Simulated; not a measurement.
**Sb (Antimony): how the settings move a relaxation**

How sensitive is a relaxation of Sb (Antimony) to its settings? A reference run comes first, then two runs with altered input.

Computed with an electronic-structure code (reference: DFT, PBEsol, PAW with the program's default frozen-core files, scalar-relativistic; relaxation of cell and atoms, unless a step's input says otherwise).

4 further runs of the same task are left out: 4 that didn't finish. Runs told in other sessions of the task aren't counted.

## 1. The starting structure

The structure is trigonal, space group R-3m (No. 166). Conventional cell: a = 4.308 Å, b = 4.308 Å, c = 11.274 Å, α = 90.00°, β = 90.00°, γ = 120.00°. Sb (site symmetry 3m) has 3 Sb at 2.91 Å in its first shell of neighbours.

Structure file:

```cif
data_structure
_symmetry_space_group_name_H-M 'P 1'
_symmetry_Int_Tables_number 1
_cell_length_a 4.5067
_cell_length_b 4.5067
_cell_length_c 4.5067
_cell_angle_alpha 57.110
_cell_angle_beta 57.110
_cell_angle_gamma 57.110
_cell_volume 60.41
loop_
_atom_site_label
_atom_site_type_symbol
_atom_site_fract_x
_atom_site_fract_y
_atom_site_fract_z
_atom_site_occupancy
Sb1 Sb 0.23349 0.23349 0.23349 1
Sb2 Sb 0.76651 0.76651 0.76651 1
```

## 2. The reference run

File input.yaml:

```yaml
crystal:
  lattice:
    - [2.15420000001, 1.24372794989, 3.758]
    - [-2.15420000001, 1.24372794989, 3.758]
    - [0.0, -2.48745589979, 3.758]
  atoms:
    - { symbol: Sb, position: [0.23349, 0.23349, 0.23349] }
    - { symbol: Sb, position: [0.76651, 0.76651, 0.76651] }
kpoints:
  mp_grid: { grid: [12, 12, 12] }
scf:
  occupations: { method: fermi_dirac, width: 0.05 }
hamiltonian:
  xc: pbesol
  pseudopotentials: { kind: paw }
relax:
  f_tol: 0.002
  max_steps: 80
  cell: {}
output:
  forces: true
  stress: true
```

The run is started by

```sh
$ dft run input.yaml --threads 1 --pin off --max-ram 3072MiB --backend cpu --events-out ev --progress --plain --runs-dir out
```

From the output:

```text
[...]
Basis set: ecut = 420 eV, 1195 PW (Γ), exchange–correlation on 64×64×64 points (8 copies of the dense FFT grid, shifted against one another)
[...]
k-points: 189 of 1728
[...]
SCF iter   1: F=—  HF=-12816.170215 eV  |F-HF|=—  |Δ(HF+E_count)|=         —  Δρ=2.61e-3  dr2=3.21e-3  ethr=1.77e-3  ⟨swp⟩=6.3  Hψ=18874  notcnv=0
preconditioner: auto → none  [insulator: Δε(μ)=0.142 eV  Ē_g=8.654 eV  σ=0.050 eV  W_gap=0.59  n_scr=14 (ndim 8)  ℏωp=15.1 eV  f_vac=0.002  D(μ)=0.13/eV (n_scr^D=0)  ε∞_Penn≈4.0]
SCF iter   2: F=—  HF=-12816.167456 eV  |F-HF|=—  |Δ(HF+E_count)|=   2.76e-3  Δρ=1.30e-3  dr2=5.00e-4  ethr=1.07e-5  ⟨swp⟩=2.6  Hψ=8099  notcnv=0
[...]
relax step   1: F+E_penalty+E_count = -12816.16735333 eV  Δ(F+E_penalty+E_count) = +0.000e0 eV  max|allowed force component| = 1.404e-1 eV/Å  Δτ_max = 0.0000 Å  P = +0.037 GPa  Ω = 60.411 Å³  (6 SCF iters, dr2 threshold 1.00e-7 eV, accepted)
[...]
Basis set: ecut = 420 eV, 1171 PW (Γ), exchange–correlation on 64×64×64 points (8 copies of the dense FFT grid, shifted against one another)
[...]
relax step   2: F+E_penalty+E_count = -12816.17055831 eV  Δ(F+E_penalty+E_count) = -3.205e-3 eV  max|allowed force component| = 5.876e-2 eV/Å  Δτ_max = 0.0250 Å  P = -0.385 GPa  Ω = 60.128 Å³  energy of the carried Pulay correction = +6.211e-5 eV  (6 SCF iters
[...]
Basis set: ecut = 420 eV, 1183 PW (Γ), exchange–correlation on 64×64×64 points (8 copies of the dense FFT grid, shifted against one another)
[...]
relax step   3: F+E_penalty+E_count = -12816.17208685 eV  Δ(F+E_penalty+E_count) = -1.529e-3 eV  max|allowed force component| = 1.216e-2 eV/Å  Δτ_max = 0.0001 Å  P = -0.053 GPa  Ω = 59.727 Å³  energy of the carried Pulay correction = +1.506e-4 eV  (6 SCF iters
[...]
relax step   4: F+E_penalty+E_count = -12816.17223917 eV  Δ(F+E_penalty+E_count) = -1.523e-4 eV  max|allowed force component| = 1.254e-3 eV/Å  Δτ_max = 0.0002 Å  P = +0.001 GPa  Ω = 59.634 Å³  energy of the carried Pulay correction = +1.713e-4 eV  (3 SCF iters
Basis set: ecut = 420 eV, 1183 PW (Γ), exchange–correlation on 60×60×60 points (8 copies of the dense FFT grid, shifted against one another)
[...]
SCF iter   5: F=—  HF=-12816.172064 eV  |F-HF|=—  |Δ(HF+E_count)|=  7.64e-11  Δρ=2.44e-7  dr2=4.24e-11  ethr=2.49e-12  ⟨swp⟩=2.0  Hψ=4296  notcnv=0
SCF iter   6: F=-12816.172064 eV  HF=-12816.172064 eV  |F-HF|=0.00e0  |Δ(HF+E_count)|=  3.64e-12  Δρ=7.85e-8  dr2=7.76e-12  ethr=1.00e-12  ⟨swp⟩=5.9  Hψ=14229  notcnv=0
[...]
relax step   5: F+E_penalty+E_count = -12816.17206390 eV  Δ(F+E_penalty+E_count) = +1.753e-4 eV  max|allowed force component| = 1.331e-3 eV/Å  Δτ_max = 0.0000 Å  P = +0.002 GPa  Ω = 59.634 Å³  stress off target by 1.07e-2 GPa  SCF on the basis re-selected at t
[...]
SCF converged after 6 iterations
Free energy (F): -12816.172064 eV
[...]
E sigma→0 (E₀):  -12816.171306 eV
[...]
Fermi energy:    10.040468 eV
[...]
  P = ⅓ Tr σ = 0.0024 GPa (0.024 kbar)
--- Relaxed structure (4 steps of the walk, 4 accepted, 1 SCFs on fresh bases) ---
[...]
```

It took 45 s on 1 thread of Arm Neoverse V1, shared host; peak memory 0.46 GiB.

## 3. Changing settings: dr2_threshold 1.0e-06

input.yaml, as its differences from that of step 2:

```diff
@@ -12,2 +12,3 @@
   occupations: { method: fermi_dirac, width: 0.05 }
+  convergence: { dr2_threshold: 1.0e-06 }
 hamiltonian:
```

The run is started by

```sh
$ dft run input.yaml --threads 1 --pin off --max-ram 3072MiB --backend cpu --events-out ev --progress --plain --runs-dir out
```

What it wrote, shortened:

```text
Warning: scf.convergence.dr2_threshold = 1e-6 eV is looser than this run's default, which is 1e-7 eV or tighter. The error in the forces grows as the threshold's square root, so leave the key out unless less accurate forces are enough
Warning: relax.cell: scf.convergence.dr2_threshold = 1e-6 eV is looser than the 2e-10 eV advised for a relaxation that steers and ends on the stress (1e-10 eV for each atom of the cell: 2). What an SCF threshold leaves in a stress goes as its square root, and in the free energy as the [...]
Pseudopotentials: kind: paw
Pseudopotential: Sb, paw, valence charge 15, recommended cutoff 420 eV (normal), Sb.paw
Functional definition: PBEsol
[...]
Crystal: 2 atoms, lattice volume = 60.411 Å³
Basis set: ecut = 420 eV, 1195 PW (Γ), exchange–correlation on 64×64×64 points (8 copies of the dense FFT grid, shifted against one another)
Bands: 19, of which v1, the nominal top of the filled ones, is band 15 counted from 1 (14 counted from 0)
Symmetry: 12 space group operations
Space group: R-3m (ITA 166), of the structure as read, at distance tolerance 3.9e-5 Å
k-points: 189 of 1728
[...]
SCF iter   1: F=—  HF=-12816.170215 eV  |F-HF|=—  |Δ(HF+E_count)|=         —  Δρ=2.61e-3  dr2=3.21e-3  ethr=1.77e-3  ⟨swp⟩=6.3  Hψ=18874  notcnv=0
[...]
relax step   1: F+E_penalty+E_count = -12816.16735333 eV  Δ(F+E_penalty+E_count) = +0.000e0 eV  max|allowed force component| = 1.404e-1 eV/Å  Δτ_max = 0.0000 Å  P = +0.037 GPa  Ω = 60.411 Å³  (6 SCF iters, accepted)
[...]
relax step   4: F+E_penalty+E_count = -12816.17223917 eV  Δ(F+E_penalty+E_count) = -1.523e-4 eV  max|allowed force component| = 1.248e-3 eV/Å  Δτ_max = 0.0002 Å  P = +0.001 GPa  Ω = 59.634 Å³  energy of the carried Pulay correction = +1.712e-4 eV  (3 SCF iters, accepted)
[...]
relax step   5: F+E_penalty+E_count = -12816.17206389 eV  Δ(F+E_penalty+E_count) = +1.753e-4 eV  max|allowed force component| = 1.292e-3 eV/Å  Δτ_max = 0.0000 Å  P = +0.002 GPa  Ω = 59.634 Å³  stress off target by 1.05e-2 GPa  SCF on the basis re-selected at this cell (its energy is not [...]
SCF converged after 2 iterations
Free energy (F): -12816.172064 eV
[...]
E sigma→0 (E₀):  -12816.171306 eV
Entropy (-TS):   -0.001515 eV (-0.758 meV/atom)
Fermi energy:    10.040478 eV
[...]
--- Forces (eV/Å), atoms counted from 1 ---
  atom   1  Sb    -0.00000000    -0.00000000     0.00129189
  atom   2  Sb    -0.00000000     0.00000000    -0.00129189
[...]
--- Stress (GPa, compression-positive) ---
       -0.001781       0.000000       0.000000
        0.000000      -0.001781      -0.000000
        0.000000      -0.000000       0.010452
  P = ⅓ Tr σ = 0.0023 GPa (0.023 kbar)
--- Relaxed structure (4 steps of the walk, 4 accepted, 1 SCFs on fresh bases) ---
  F+E_penalty+E_count = -12816.17206389 eV   max|allowed force component| = 1.292e-3 eV/Å   (the final SCF, on the basis selected at the relaxed cell)
  cell:  # Å, volume = 59.6340 Å³
    - [2.160872682118184, 1.247580424703807, 3.686762966474881]
    - [-2.160872682118184, 1.247580424703807, 3.686762966474881]
    - [3.222353069853673e-33, -2.495160849412519, 3.6867629664732213]
  atoms:
    - { symbol: Sb, position: [0.23571322769167846, 0.23571322769167846, 0.23571322769167846] }
    - { symbol: Sb, position: [0.7642867723083216, 0.7642867723083216, 0.7642867723083218] }
```

Wall time 45 s (1 thread of Arm Neoverse V1, shared host); peak memory 0.46 GiB.

The changed convergence setting doesn't alter the result here (within 0.5 meV/atom). Cost: 23 SCF cycles against 27.

## 4. Changed: lower_state_search light, xc lda

input.yaml, as its differences from that of step 2:

```diff
@@ -12,4 +12,5 @@
   occupations: { method: fermi_dirac, width: 0.05 }
+  lower_state_search: light
 hamiltonian:
-  xc: pbesol
+  xc: lda
   pseudopotentials: { kind: paw }
```

The run is started by

```sh
$ dft run input.yaml --threads 1 --pin off --max-ram 3072MiB --backend cpu --events-out ev --progress --plain --runs-dir out
```

What it wrote, shortened:

```text
[...]
[... 2 set-up lines as earlier in the session ...]
Functional definition: SPW92
[...]
Crystal: 2 atoms, lattice volume = 60.411 Å³
Basis set: ecut = 420 eV, 1195 PW (Γ)
Bands: 19, of which v1, the nominal top of the filled ones, is band 15 counted from 1 (14 counted from 0)
[... 2 set-up lines as earlier in the session ...]
k-points: 189 of 1728
[...]
SCF iter   1: F=—  HF=-12671.637116 eV  |F-HF|=—  |Δ(HF+E_count)|=         —  Δρ=6.55e-3  dr2=1.08e-2  ethr=1.77e-3  ⟨swp⟩=6.3  Hψ=19068  notcnv=0
[...]
relax step   1: F+E_penalty+E_count = -12671.63118410 eV  Δ(F+E_penalty+E_count) = +0.000e0 eV  max|allowed force component| = 4.938e-2 eV/Å  Δτ_max = 0.0000 Å  P = -1.180 GPa  Ω = 60.411 Å³  (6 SCF iters, dr2 threshold 1.00e-7 eV, accepted)
[...]
Fermi energy:    10.193918 eV
[...]
--- Forces (eV/Å), atoms counted from 1 ---
  atom   1  Sb     0.00000000     0.00000000     0.00006680
  atom   2  Sb     0.00000000    -0.00000000    -0.00006680
[...]
--- Stress (GPa, compression-positive) ---
        0.002315      -0.000000       0.000000
       -0.000000       0.002315       0.000000
        0.000000       0.000000      -0.001194
  P = ⅓ Tr σ = 0.0011 GPa (0.011 kbar)
--- Relaxed structure (6 steps of the walk, 6 accepted, 1 SCFs on fresh bases) ---
  F+E_penalty+E_count = -12671.64175801 eV   max|allowed force component| = 6.680e-5 eV/Å   (the final SCF, on the basis selected at the relaxed cell)
  cell:  # Å, volume = 58.3390 Å³
    - [2.146940520777003, 1.2395366876030975, 3.6536588210896435]
    - [-2.146940520777003, 1.2395366876030975, 3.6536588210896435]
    - [5.8478347459312455e-33, -2.4790733752110565, 3.6536588210879946]
  atoms:
    - { symbol: Sb, position: [0.2359433371746937, 0.2359433371746937, 0.23594333717469365] }
    - { symbol: Sb, position: [0.7640566628253065, 0.7640566628253065, 0.7640566628253064] }
```

Run time: 65 s. Hardware: 1 thread of Arm Neoverse V1, shared host; peak memory 0.45 GiB.

A change of functional puts the total energy on another scale; the final volume goes from 59.63 to 58.34 Å³. The search for lower states changed too. Cost: 35 SCF cycles against 27, 65 s against 45 s.

## 5. All runs together

```csv
run,ending,energy change,pressure (GPa),gap (eV),force (eV/Å),cycles,time
reference,converged,0,0.0,0.00,0.00,27,45 s
1: dr2_threshold 1.0e-06,converged,0.0 meV/atom,0.0,0.00,0.00,23,45 s
"2: lower_state_search light, xc lda",converged,not comparable,0.0,0.00,0.00,35,65 s
```

«dr2_threshold 1.0e-06» leaves the energy as it was. 
